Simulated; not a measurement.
# Bi2Te2PbS2: guest atoms put in, part 2 of 3

This session takes Bi2Te2PbS2 and sets out to relax the crystal, test it as a host for Na and put H on empty sites and find the uptake energy and the swelling.

DFT r2SCAN, scalar-relativistic, plane waves, PAW. Earlier steps stand in the parts before.

## Step 3: Relaxing cell and atoms

A COD entry behind a cell of this session may itself be a prediction, so a difference from it is no test against experiment.

input.yaml: that of step 2 with these lines changed.

```diff
@@ -16,3 +16,3 @@
 kpoints:
-  mp_grid: { grid: [6, 6, 6] }
+  mp_grid: { grid: [12, 12, 12] }
 hamiltonian:
@@ -20,3 +20,3 @@
 scf:
-  occupations: { method: gaussian, width: 0.1 }
+  occupations: { method: gaussian, width: 0.02 }
 output:
@@ -25 +25,6 @@
   eigenvalues: true
+relax:
+  adjacent_minimum: "off"
+  f_tol: 0.02
+  max_steps: 70
+  cell: { stress_tol: 0.1 }
```

Started as:

```sh
dft run input.yaml --threads 2 --pin off --max-ram 5120MiB --backend cpu --events-out ev --progress --plain --runs-dir out
```

What it wrote:

```text
Warning: RAYON_NUM_THREADS=2 ignored (pool sized by the plan → 2); use --threads N
basis.fft_grid_basis auto: the FFT boxes are laid along the combinations [[1, 0, -1], [0, 1, -1], [0, 0, 1]] of the cell's own vectors, 4.270, 4.270 and 13.695 Å long. The dense box has 32×32×100 points. Along the cell's own vectors, as sized, it would have 100×100×100, 9.77 times as many. Of the 12 symmetry operations that the crystal satisfies within crystal.symmetry.tolerance (time reversal apart; of a slab, those that keep its plane) the dense box along the cell's own vectors carries 12, and the one as laid loses 8 of those. basis.fft_grid_basis: typed keeps the cell's own vectors: state it where this run's energies or levels are differenced outside the engine with another run's, or held beside a run that keeps those vectors.
Engine: dft, x86_64-unknown-linux-gnu
Pseudopotentials: kind: paw
Pseudopotential: Bi, paw, valence charge 15, recommended cutoff 500 eV (meta_gga), Bi.paw
Pseudopotential: Te, paw, valence charge 16, recommended cutoff 500 eV (meta_gga), Te.paw
Pseudopotential: Pb, paw, valence charge 14, recommended cutoff 500 eV (meta_gga), Pb.paw
Pseudopotential: S, paw, valence charge 6, recommended cutoff 500 eV (meta_gga), S.paw
Functional definition: r2SCAN
  parameter k0 = 0.174
  parameter k1 = 0.065
  parameter a1 = 4.9479
  exchange = r2scan_x(k0 = k0, k1 = k1, a1 = a1)
  correlation = r2scan_c
Crystal: 7 atoms, lattice volume = 212.718 Å³
Basis set: ecut = 500 eV, 5443 PW (Γ), FFT grids on a1−a3, a2−a3, a3, exchange–correlation on 128×128×400 points (64 copies of the dense FFT grid, shifted against one another)
Bands: 53, of which v1, the nominal top of the filled ones, is band 44 counted from 1 (43 counted from 0)
Symmetry: 12 space group operations
Space group: R-3m (ITA 166), of the structure as read, at distance tolerance 6.0e-5 Å
k-points: 189 of 1728
Non-local potential: Bi, projectors of the file, l = 0: 2, l = 1: 2, l = 2: 2, l = 3: 2
Non-local potential: Te, projectors of the file, l = 0: 2, l = 1: 2, l = 2: 2, l = 3: 2
Non-local potential: Pb, projectors of the file, l = 0: 2, l = 1: 2, l = 2: 2, l = 3: 2
Non-local potential: S, projectors of the file, l = 0: 2, l = 1: 2, l = 2: 2
PAW form: soft (Blöchl's): semilocal exchange-correlation on the pseudo side does not see the compensation charge
PAW frozen core: Bi, regenerated for the run's functional (the file was generated under x = pbe(κ = 0.804, μ = 0.2195149727645171), c = pbe(β = 0.06672455060314922))
PAW frozen core: Te, regenerated for the run's functional (the file was generated under x = pbe(κ = 0.804, μ = 0.2195149727645171), c = pbe(β = 0.06672455060314922))
PAW frozen core: Pb, regenerated for the run's functional (the file was generated under x = pbe(κ = 0.804, μ = 0.2195149727645171), c = pbe(β = 0.06672455060314922))
PAW frozen core: S, regenerated for the run's functional (the file was generated under x = pbe(κ = 0.804, μ = 0.2195149727645171), c = pbe(β = 0.06672455060314922))
PAW one-centre angular grid: Bi, 590 points (default); XC on 160 Gauss nodes
PAW one-centre angular grid: Te, 590 points (default); XC on 160 Gauss nodes
PAW one-centre angular grid: Pb, 590 points (default); XC on 160 Gauss nodes
PAW one-centre angular grid: S, 302 points (default); XC on 160 Gauss nodes
Initial density: superposition of atomic densities (neutral atoms: chi_scale 0, normalization atom), corrected by the library's trained network
Initial wavefunctions: pseudopotential atomic-orbital guess
Functional: x = r2scan, c = r2scan; τ floored in thin density (d = 2e-4 eV/Å³)
SCF iter   1: F=—  HF=-52547.188093 eV  |F-HF|=—  |Δ(HF+E_count)|=         —  Δρ=4.52e-3  dr2=5.69e-2  dr2_τ=1.08e-2  ethr=1.77e-3  ⟨swp⟩=7.7  Hψ=43412  notcnv=0  defer=5
preconditioner: auto → Resta (q_TF=auto, 2.355 Å⁻¹)  ε∞=3.5  [insulator: Δε(μ)=0.579 eV  Ē_g=11.242 eV  σ=0.020 eV  W_gap=1.00  n_scr=52 (ndim 8)  ℏωp=17.6 eV  f_vac=0.012  D(μ)=0.00/eV (n_scr^D=0)  ε∞_Penn≈3.5]
SCF iter   2: F=—  HF=-52547.210005 eV  |F-HF|=—  |Δ(HF+E_count)|=   2.19e-2  Δρ=2.41e-3  dr2=1.62e-2  dr2_τ=3.85e-4  ethr=6.47e-5  ⟨swp⟩=3.0  Hψ=17591  notcnv=0  defer=620
SCF iter   3: F=—  HF=-52547.210587 eV  |F-HF|=—  |Δ(HF+E_count)|=   5.81e-4  Δρ=1.26e-3  dr2=1.14e-2  dr2_τ=1.02e-4  ethr=1.84e-5  ⟨swp⟩=3.6  Hψ=15746  notcnv=0  defer=620
SCF iter   4: F=—  HF=-52547.210282 eV  |F-HF|=—  |Δ(HF+E_count)|=   3.05e-4  Δρ=3.82e-4  dr2=4.01e-4  dr2_τ=1.28e-5  ethr=1.29e-5  ⟨swp⟩=2.0  Hψ=11492  notcnv=0  defer=620
SCF iter   5: F=—  HF=-52547.210356 eV  |F-HF|=—  |Δ(HF+E_count)|=   7.40e-5  Δρ=1.06e-4  dr2=2.92e-5  dr2_τ=1.63e-6  ethr=4.55e-7  ⟨swp⟩=2.0  Hψ=12220  notcnv=0  defer=620
SCF iter   6: F=—  HF=-52547.210358 eV  |F-HF|=—  |Δ(HF+E_count)|=   1.98e-6  Δρ=2.62e-5  dr2=1.52e-6  dr2_τ=3.51e-8  ethr=3.32e-8  ⟨swp⟩=2.0  Hψ=12766  notcnv=0  defer=620
SCF iter   7: F=-52547.210359 eV  HF=-52547.210359 eV  |F-HF|=4.83e-8  |Δ(HF+E_count)|=   1.06e-6  Δρ=5.87e-6  dr2=9.73e-8  dr2_τ=5.86e-9  ethr=1.14e-10  ⟨swp⟩=10.2  Hψ=62982  notcnv=0
SCF 1 converged in 7 iterations: F = -52547.210359 eV  dr2 = 9.73e-8
relax step   1: F+E_penalty+E_count = -52547.21035856 eV  Δ(F+E_penalty+E_count) = +0.000e0 eV  max|allowed force component| = 1.753e-1 eV/Å  Δτ_max = 0.0000 Å  P = +0.177 GPa  Ω = 212.718 Å³  (7 SCF iters, dr2 threshold 1.00e-7 eV, accepted)
Crystal: 7 atoms, lattice volume = 217.875 Å³
Basis set: ecut = 500 eV, 5521 PW (Γ), FFT grids on a1−a3, a2−a3, a3, exchange–correlation on 128×128×400 points (64 copies of the dense FFT grid, shifted against one another)
Initial density: handed on by an earlier stage of this run
Initial wavefunctions: those handed on with the density
iter 1 solved again at ethr=4.40e-4 eV; its pass at ethr=3.10e-3 eV (dr2=3.87e-1 eV) is discarded
SCF iter   1: F=—  HF=-52546.499003 eV  |F-HF|=—  |Δ(HF+E_count)|=         —  Δρ=6.04e-3  dr2=3.89e-1  dr2_τ=8.68e-1  ethr=4.40e-4  ⟨swp⟩=1.8  Hψ=47573  notcnv=0
preconditioner: auto → Resta (q_TF=auto, 2.346 Å⁻¹)  ε∞=3.4  [insulator: Δε(μ)=0.667 eV  Ē_g=11.223 eV  σ=0.020 eV  W_gap=1.00  n_scr=52 (ndim 8)  ℏωp=17.4 eV  f_vac=0.031  D(μ)=0.00/eV (n_scr^D=0)  ε∞_Penn≈3.4]
SCF iter   2: F=—  HF=-52547.258751 eV  |F-HF|=—  |Δ(HF+E_count)|=   7.60e-1  Δρ=3.74e-3  dr2=3.56e-1  dr2_τ=2.43e-3  ethr=4.40e-4  ⟨swp⟩=3.6  Hψ=19285  notcnv=0  defer=5
SCF iter   3: F=—  HF=-52547.226573 eV  |F-HF|=—  |Δ(HF+E_count)|=   3.22e-2  Δρ=2.14e-3  dr2=9.18e-3  dr2_τ=1.69e-4  ethr=4.04e-4  ⟨swp⟩=3.0  Hψ=13154  notcnv=0  defer=581
SCF iter   4: F=—  HF=-52547.228144 eV  |F-HF|=—  |Δ(HF+E_count)|=   1.57e-3  Δρ=8.97e-4  dr2=2.48e-3  dr2_τ=7.35e-5  ethr=1.04e-5  ⟨swp⟩=2.6  Hψ=16363  notcnv=0  defer=600
SCF iter   5: F=—  HF=-52547.228726 eV  |F-HF|=—  |Δ(HF+E_count)|=   5.82e-4  Δρ=3.07e-4  dr2=7.50e-4  dr2_τ=3.26e-6  ethr=2.82e-6  ⟨swp⟩=2.2  Hψ=13499  notcnv=0  defer=600
SCF iter   6: F=—  HF=-52547.228738 eV  |F-HF|=—  |Δ(HF+E_count)|=   1.23e-5  Δρ=1.63e-4  dr2=1.70e-4  dr2_τ=8.01e-7  ethr=8.52e-7  ⟨swp⟩=1.2  Hψ=9485  notcnv=0  defer=600
SCF iter   7: F=—  HF=-52547.228714 eV  |F-HF|=—  |Δ(HF+E_count)|=   2.43e-5  Δρ=5.58e-5  dr2=1.99e-5  dr2_τ=8.01e-8  ethr=1.93e-7  ⟨swp⟩=1.8  Hψ=11320  notcnv=0  defer=600
SCF iter   8: F=—  HF=-52547.228712 eV  |F-HF|=—  |Δ(HF+E_count)|=   2.00e-6  Δρ=2.73e-5  dr2=4.97e-6  dr2_τ=1.46e-8  ethr=2.26e-8  ⟨swp⟩=2.0  Hψ=12515  notcnv=0  defer=600
SCF iter   9: F=-52547.228711 eV  HF=-52547.228711 eV  |F-HF|=9.84e-8  |Δ(HF+E_count)|=   5.45e-7  Δρ=4.83e-6  dr2=1.43e-7  dr2_τ=8.98e-10  ethr=7.95e-10  ⟨swp⟩=9.7  Hψ=53707  notcnv=0
SCF 2 converged in 9 iterations: F = -52547.228711 eV  dr2 = 1.43e-7
relax step   2: F+E_penalty+E_count = -52547.22871111 eV  Δ(F+E_penalty+E_count) = -1.835e-2 eV  max|allowed force component| = 1.143e-1 eV/Å  Δτ_max = 0.1509 Å  P = +0.215 GPa  Ω = 217.875 Å³  energy of the carried Pulay correction = -6.023e-4 eV  (9 SCF iters, dr2 threshold 7.00e-7 eV, accepted)
Crystal: 7 atoms, lattice volume = 217.900 Å³
Basis set: ecut = 500 eV, 5541 PW (Γ), FFT grids on a1−a3, a2−a3, a3, exchange–correlation on 128×128×400 points (64 copies of the dense FFT grid, shifted against one another)
iter 1 solved again at ethr=2.81e-6 eV; its pass at ethr=3.10e-3 eV (dr2=2.47e-3 eV) is discarded
SCF iter   1: F=—  HF=-52547.223348 eV  |F-HF|=—  |Δ(HF+E_count)|=         —  Δρ=6.99e-4  dr2=2.42e-3  dr2_τ=1.35e-2  ethr=2.81e-6  ⟨swp⟩=2.9  Hψ=45901  notcnv=0
preconditioner: auto → Resta (q_TF=auto, 2.346 Å⁻¹)  ε∞=3.4  [insulator: Δε(μ)=0.723 eV  Ē_g=11.192 eV  σ=0.020 eV  W_gap=1.00  n_scr=52 (ndim 8)  ℏωp=17.4 eV  f_vac=0.026  D(μ)=0.00/eV (n_scr^D=0)  ε∞_Penn≈3.4]
SCF iter   2: F=—  HF=-52547.234022 eV  |F-HF|=—  |Δ(HF+E_count)|=   1.07e-2  Δρ=3.41e-4  dr2=1.51e-3  dr2_τ=1.15e-5  ethr=2.75e-6  ⟨swp⟩=2.2  Hψ=18066  notcnv=0
SCF iter   3: F=—  HF=-52547.233900 eV  |F-HF|=—  |Δ(HF+E_count)|=   1.22e-4  Δρ=2.57e-4  dr2=1.49e-4  dr2_τ=2.40e-6  ethr=1.72e-6  ⟨swp⟩=1.3  Hψ=10194  notcnv=0
SCF iter   4: F=—  HF=-52547.233908 eV  |F-HF|=—  |Δ(HF+E_count)|=   8.17e-6  Δρ=1.13e-4  dr2=2.60e-5  dr2_τ=8.12e-7  ethr=1.70e-7  ⟨swp⟩=2.4  Hψ=16392  notcnv=0
SCF iter   5: F=—  HF=-52547.233921 eV  |F-HF|=—  |Δ(HF+E_count)|=   1.30e-5  Δρ=2.63e-5  dr2=2.58e-6  dr2_τ=2.97e-8  ethr=2.96e-8  ⟨swp⟩=2.0  Hψ=13608  notcnv=0
SCF iter   6: F=-52547.233921 eV  HF=-52547.233921 eV  |F-HF|=2.71e-7  |Δ(HF+E_count)|=   4.25e-7  Δρ=1.23e-5  dr2=5.56e-7  dr2_τ=4.95e-9  ethr=7.95e-10  ⟨swp⟩=7.0  Hψ=45631  notcnv=0
SCF 3 converged in 6 iterations: F = -52547.233921 eV  dr2 = 5.56e-7
relax step   3: F+E_penalty+E_count = -52547.23392112 eV  Δ(F+E_penalty+E_count) = -5.210e-3 eV  max|allowed force component| = 4.751e-2 eV/Å  Δτ_max = 0.0172 Å  P = +0.062 GPa  Ω = 217.900 Å³  energy of the carried Pulay correction = -6.052e-4 eV  (6 SCF iters, dr2 threshold 7.00e-7 eV, accepted)
Crystal: 7 atoms, lattice volume = 219.824 Å³
Basis set: ecut = 500 eV, 5595 PW (Γ), FFT grids on a1−a3, a2−a3, a3, exchange–correlation on 128×128×400 points (64 copies of the dense FFT grid, shifted against one another)
iter 1 solved again at ethr=1.72e-5 eV; its pass at ethr=3.10e-3 eV (dr2=1.51e-2 eV) is discarded
SCF iter   1: F=—  HF=-52547.164613 eV  |F-HF|=—  |Δ(HF+E_count)|=         —  Δρ=1.58e-3  dr2=1.54e-2  dr2_τ=7.49e-2  ethr=1.72e-5  ⟨swp⟩=2.9  Hψ=55286  notcnv=0
preconditioner: auto → Resta (q_TF=auto, 2.342 Å⁻¹)  ε∞=3.4  [insulator: Δε(μ)=0.858 eV  Ē_g=11.187 eV  σ=0.020 eV  W_gap=1.00  n_scr=52 (ndim 8)  ℏωp=17.4 eV  f_vac=0.035  D(μ)=0.00/eV (n_scr^D=0)  ε∞_Penn≈3.4]
SCF iter   2: F=—  HF=-52547.238395 eV  |F-HF|=—  |Δ(HF+E_count)|=   7.38e-2  Δρ=8.56e-4  dr2=1.00e-2  dr2_τ=8.77e-5  ethr=1.72e-5  ⟨swp⟩=3.1  Hψ=19589  notcnv=0
SCF iter   3: F=—  HF=-52547.237528 eV  |F-HF|=—  |Δ(HF+E_count)|=   8.66e-4  Δρ=6.31e-4  dr2=1.09e-3  dr2_τ=1.76e-5  ethr=1.14e-5  ⟨swp⟩=2.1  Hψ=11290  notcnv=0
SCF iter   4: F=—  HF=-52547.237638 eV  |F-HF|=—  |Δ(HF+E_count)|=   1.10e-4  Δρ=2.56e-4  dr2=1.21e-4  dr2_τ=7.73e-6  ethr=1.24e-6  ⟨swp⟩=2.1  Hψ=13111  notcnv=0
SCF iter   5: F=—  HF=-52547.237710 eV  |F-HF|=—  |Δ(HF+E_count)|=   7.26e-5  Δρ=7.12e-5  dr2=1.94e-5  dr2_τ=7.73e-7  ethr=1.37e-7  ⟨swp⟩=2.0  Hψ=15742  notcnv=0
SCF iter   6: F=—  HF=-52547.237715 eV  |F-HF|=—  |Δ(HF+E_count)|=   4.31e-6  Δρ=3.61e-5  dr2=4.25e-6  dr2_τ=6.82e-8  ethr=2.20e-8  ⟨swp⟩=2.0  Hψ=13227  notcnv=0
SCF iter   7: F=-52547.237715 eV  HF=-52547.237715 eV  |F-HF|=1.11e-7  |Δ(HF+E_count)|=   2.79e-7  Δρ=1.17e-5  dr2=3.89e-7  dr2_τ=3.85e-9  ethr=4.48e-10  ⟨swp⟩=5.4  Hψ=48897  notcnv=0
SCF 4 converged in 7 iterations: F = -52547.237715 eV  dr2 = 3.89e-7
relax step   4: F+E_penalty+E_count = -52547.23771483 eV  Δ(F+E_penalty+E_count) = -3.794e-3 eV  max|allowed force component| = 7.437e-3 eV/Å  Δτ_max = 0.0374 Å  P = -0.059 GPa  Ω = 219.824 Å³  energy of the carried Pulay correction = -8.261e-4 eV  (7 SCF iters, dr2 threshold 3.94e-7 eV, accepted)
Basis set: ecut = 500 eV, 5595 PW (Γ), FFT grids on a1−a3, a2−a3, a3, exchange–correlation on 128×128×432 points (64 copies of the dense FFT grid, shifted against one another)
Initial wavefunctions: pseudopotential atomic-orbital guess (no wavefunctions were taken with the density)
iter 1 solved again at ethr=2.04e-7 eV; its pass at ethr=3.10e-3 eV (dr2=1.80e-4 eV) is discarded
SCF iter   1: F=—  HF=-52547.235739 eV  |F-HF|=—  |Δ(HF+E_count)|=         —  Δρ=3.18e-4  dr2=5.73e-6  dr2_τ=2.78e-6  ethr=2.04e-7  ⟨swp⟩=4.1  Hψ=72041  notcnv=0
preconditioner: auto → Resta (q_TF=auto, 2.342 Å⁻¹)  ε∞=3.4  [insulator: Δε(μ)=0.830 eV  Ē_g=11.184 eV  σ=0.020 eV  W_gap=1.00  n_scr=52 (ndim 8)  ℏωp=17.4 eV  f_vac=0.034  D(μ)=0.00/eV (n_scr^D=0)  ε∞_Penn≈3.4]
SCF iter   2: F=—  HF=-52547.238295 eV  |F-HF|=—  |Δ(HF+E_count)|=   2.56e-3  Δρ=1.60e-4  dr2=3.01e-6  dr2_τ=1.96e-5  ethr=6.51e-9  ⟨swp⟩=2.6  Hψ=17974  notcnv=0
SCF iter   3: F=—  HF=-52547.238632 eV  |F-HF|=—  |Δ(HF+E_count)|=   3.37e-4  Δρ=6.45e-5  dr2=2.04e-6  dr2_τ=3.14e-6  ethr=3.42e-9  ⟨swp⟩=2.0  Hψ=13602  notcnv=0
SCF iter   4: F=—  HF=-52547.238693 eV  |F-HF|=—  |Δ(HF+E_count)|=   6.10e-5  Δρ=5.32e-6  dr2=3.21e-8  dr2_τ=1.77e-8  ethr=2.32e-9  ⟨swp⟩=2.0  Hψ=13207  notcnv=0
SCF iter   5: F=—  HF=-52547.238693 eV  |F-HF|=—  |Δ(HF+E_count)|=   3.78e-7  Δρ=9.04e-7  dr2=1.92e-9  dr2_τ=1.17e-10  ethr=3.65e-11  ⟨swp⟩=2.0  Hψ=13080  notcnv=0
SCF iter   6: F=—  HF=-52547.238693 eV  |F-HF|=—  |Δ(HF+E_count)|=  7.71e-10  Δρ=3.38e-7  dr2=5.27e-10  dr2_τ=2.62e-11  ethr=1.00e-12  ⟨swp⟩=5.9  Hψ=42830  notcnv=0
SCF iter   7: F=-52547.238693 eV  HF=-52547.238693 eV  |F-HF|=2.18e-11  |Δ(HF+E_count)|=  5.68e-10  Δρ=8.40e-8  dr2=4.35e-11  dr2_τ=7.33e-13  ethr=1.00e-12  ⟨swp⟩=5.0  Hψ=34404  notcnv=0
SCF 5 converged in 7 iterations: F = -52547.238693 eV  dr2 = 4.35e-11
relax step   5: F+E_penalty+E_count = -52547.23869328 eV  Δ(F+E_penalty+E_count) = -9.784e-4 eV  max|allowed force component| = 6.921e-3 eV/Å  Δτ_max = 0.0000 Å  P = -0.056 GPa  Ω = 219.824 Å³  stress off target by 9.15e-2 GPa  SCF on the basis re-selected at this cell (its energy is not comparable with the rows above)  (7 SCF iters)
basis re-selected at this cell: Δ(F+E_penalty+E_count) = -9.784e-4 eV, ΔP = +0.003 GPa vs the last step (what re-selecting the basis moved, of the pressure what is left beyond the Pulay correction that the steps carried, after the strain that the cell walked since its last selection, with what the two solves' SCF thresholds leave and, on support functions, any second-order correction that the steps lacked; it is no measure of the basis error at this ecutwfc). The dense FFT grid was sized anew with the basis: this SCF ran on 32×32×108 points, the steps before it on 32×32×100, so part of this shift can come from that change (see relax.cell in the input reference). This SCF's stress stands 9.15e-2 GPa from its target on what of the cell is left free (relax.cell.stress_tol is 1.00e-1 GPa) and its largest allowed force component is 6.92e-3 eV/Å (relax.f_tol is 2.00e-2 eV/Å): within both
SCF converged after 7 iterations
Free energy (F): -52547.238693 eV
Harris-Foulkes:  -52547.238693 eV  (|F-HF|=2.18e-11)
Internal energy: -52547.238693 eV  (E = F + TS)
E sigma→0 (E₀):  -52547.238693 eV
Fermi energy:    7.983655 eV
--- Per-component energies (eV) ---
  E_band       = -924.678858
  E_kinetic    = 1457.374376
  E_local      = -7545.378479  (includes V_loc(G=0)·N_el)
  E_nonlocal   = 912.811825
  E_hartree    = 3394.217360
  E_xc         = -904.497902
  E_vxc        = -870.381160  (∫ρ·V_xc dr)
  E_paw        = -42398.925376  (= ΣΔE_a)
  E_vpaw       = -1721.998866  (= ΣTr[D̂ρ^β])
  E_aug_tail   = -0.000630  (compensation charges beyond the density's cutoff)
  E_vtau       = 54.459257  (kinetic-family band-sum trace: ∫τ·v_τ [+ j·A + Jᵃ·Aᵃ] dr)
  E_ewald      = -7465.906642
  E_core_change = 3.066774  (= ΣΔE_core)
  E_smearing   = -0.000000  (= −TS)
  E_closure    = -0.000000  (closes the sum)
  Σ components = -52547.238693   (vs F -52547.238693, Δ=0.00e0)
--- Forces (eV/Å), atoms counted from 1 ---
  atom   1  Bi     0.00000000     0.00000000    -0.00692078
  atom   2  Bi     0.00000000    -0.00000000     0.00692078
  atom   3  Te     0.00000000    -0.00000000     0.00125908
  atom   4  Te     0.00000000     0.00000000    -0.00125908
  atom   5  Pb    -0.00000000    -0.00000000     0.00000000
  atom   6  S      0.00000000    -0.00000000     0.00238095
  atom   7  S      0.00000000     0.00000000    -0.00238095
  max |Σ_I F_I| component: 4.34e-19 eV/Å
--- Stress (GPa, compression-positive) ---
       -0.091513       0.000000       0.000000
        0.000000      -0.091513      -0.000000
        0.000000      -0.000000       0.015546
  P = ⅓ Tr σ = -0.0558 GPa (-0.558 kbar)
--- Band table (eV; the first three rows and the last of 189) ---
  k-point 0: bands = ["-29.4518", "-29.4518", "-29.4514", "-29.4514", "-29.4418", "-29.4418", "-29.4416", "-29.4416", "-29.4368", "-29.4365", "-16.0861", "-16.0861", "-16.0861", "-16.0861", "-16.0753", "-16.0752", "-16.0694", "-16.0694", "-16.0694", "-16.0694", "-9.6066", "-9.6020", "-9.6020", "-9.5819", "-9.5819", "-6.3428", "-6.0537", "-4.8201", "-4.3579", "-1.4345", "-0.7864", "0.6653", "5.5180", "5.5180", "5.6167", "5.6588", "5.6588", "5.7771", "6.7524", "6.7524", "6.7800", "6.7800", "6.9715", "7.2207", "8.6356", "9.3273", "9.4953", "9.4953", "9.7491", "9.7491", "11.2569", "11.8159", "11.8159"]
  k-point 1: bands = ["-29.4517", "-29.4516", "-29.4514", "-29.4513", "-29.4419", "-29.4418", "-29.4416", "-29.4415", "-29.4367", "-29.4365", "-16.0867", "-16.0867", "-16.0849", "-16.0849", "-16.0746", "-16.0745", "-16.0703", "-16.0703", "-16.0696", "-16.0696", "-9.6062", "-9.6039", "-9.5993", "-9.5845", "-9.5821", "-6.2844", "-5.9931", "-4.7692", "-4.3224", "-1.4382", "-0.8509", "0.5708", "5.1663", "5.2454", "5.3743", "5.6070", "5.6558", "5.9728", "6.0896", "6.5762", "6.6359", "6.7960", "7.2137", "7.3300", "8.8558", "9.2718", "9.5505", "9.7675", "9.9385", "10.0408", "11.3960", "11.6985", "11.8339"]
  k-point 2: bands = ["-29.4517", "-29.4514", "-29.4514", "-29.4510", "-29.4420", "-29.4418", "-29.4417", "-29.4415", "-29.4365", "-29.4363", "-16.0885", "-16.0885", "-16.0815", "-16.0815", "-16.0731", "-16.0731", "-16.0719", "-16.0719", "-16.0699", "-16.0699", "-9.6166", "-9.6002", "-9.5930", "-9.5888", "-9.5820", "-6.1127", "-5.8162", "-4.6223", "-4.2241", "-1.4796", "-1.0486", "0.3271", "4.4316", "4.9669", "5.0727", "5.0825", "5.4066", "5.4208", "6.0338", "6.4952", "6.5904", "6.6817", "6.8818", "7.3274", "9.0297", "9.7645", "9.7702", "10.2210", "10.2822", "10.3879", "11.4743", "11.8495", "11.8956"]
  k-point 188: bands = ["-29.4518", "-29.4518", "-29.4514", "-29.4514", "-29.4418", "-29.4418", "-29.4416", "-29.4416", "-29.4368", "-29.4365", "-16.0861", "-16.0861", "-16.0861", "-16.0861", "-16.0752", "-16.0752", "-16.0695", "-16.0695", "-16.0694", "-16.0694", "-9.6066", "-9.6020", "-9.6020", "-9.5819", "-9.5819", "-6.3312", "-6.0760", "-4.7342", "-4.4485", "-1.1703", "-1.0863", "0.7259", "5.3670", "5.5173", "5.5173", "5.6603", "5.6603", "6.2916", "6.4734", "6.7011", "6.7011", "6.8349", "6.8349", "7.5684", "8.3989", "9.3891", "9.3891", "9.4554", "9.8785", "9.8785", "11.2626", "11.7733", "11.7733"]
--- Relaxed structure (4 steps of the walk, 4 accepted, 1 SCFs on fresh bases) ---
  F+E_penalty+E_count = -52547.23869328 eV   max|allowed force component| = 6.921e-3 eV/Å   (the final SCF, on the basis selected at the relaxed cell)
  cell:  # Å, volume = 219.8240 Å³
    - [2.1348722826740016, 1.2325690870700792, 13.92325185284883]
    - [-2.1348722826740016, 1.2325690870700792, 13.92325185284883]
    - [-1.16087135774611e-33, -2.465138174191834, 13.923251852844256]
  atoms:
    - { symbol: Bi, position: [0.5839167914994684, 0.5839167914994684, 0.5839167914994684] }
    - { symbol: Bi, position: [0.4160832085005316, 0.4160832085005316, 0.41608320850053165] }
    - { symbol: Te, position: [0.874893836743204, 0.874893836743204, 0.8748938367432039] }
    - { symbol: Te, position: [0.12510616325679633, 0.12510616325679633, 0.12510616325679633] }
    - { symbol: Pb, position: [-9.198219753760559e-20, -9.198219753760572e-20, -9.198219753523744e-20] }
    - { symbol: S, position: [0.2927178863825303, 0.2927178863825303, 0.2927178863825303] }
    - { symbol: S, position: [0.7072821136174696, 0.7072821136174696, 0.7072821136174697] }
```

Run time: 7.3 min. Hardware: 2 threads of Intel Xeon Platinum 8488C (Sapphire Rapids), shared host; peak memory 2.3 GiB.

Relaxation path:

| step | energy from step 1 (eV/cell) | largest force component (eV/Å) | pressure (GPa) | volume (Å³) |
| --- | --- | --- | --- | --- |
| 1 | 0.0000 | 0.1753 | 0.18 | 212.72 |
| 2 | -0.0184 | 0.1143 | 0.22 | 217.88 |
| 3 | -0.0236 | 0.0475 | 0.06 | 217.90 |
| 4 | -0.0274 | 0.0074 | -0.06 | 219.82 |
| 5 | -0.0283 | 0.0069 | -0.06 | 219.82 |

Step 1 is the start. Step 5 repeats the geometry before it on a plane-wave basis chosen anew for that cell, so its energy need not be comparable with the rows above.

Lengths and angles in the start's conventional setting:

|  | before | after | change |
| --- | --- | --- | --- |
| a (Å) | 4.270 | 4.270 | 0.0 % |
| b (Å) | 4.270 | 4.270 | 0.0 % |
| c (Å) | 40.413 | 41.770 | +3.4 % |
| volume (Å³/atom) | 30.39 | 31.40 | +3.3 % |
| shortest distance (Å) | 2.993 | 2.992 | 0.0 % |
| space group (0.01 Å) | R-3m | R-3m | same |

The run keeps the 12 symmetry operations of the start, so it could not have lowered the symmetry.

(Continued in part 3 of 3.)
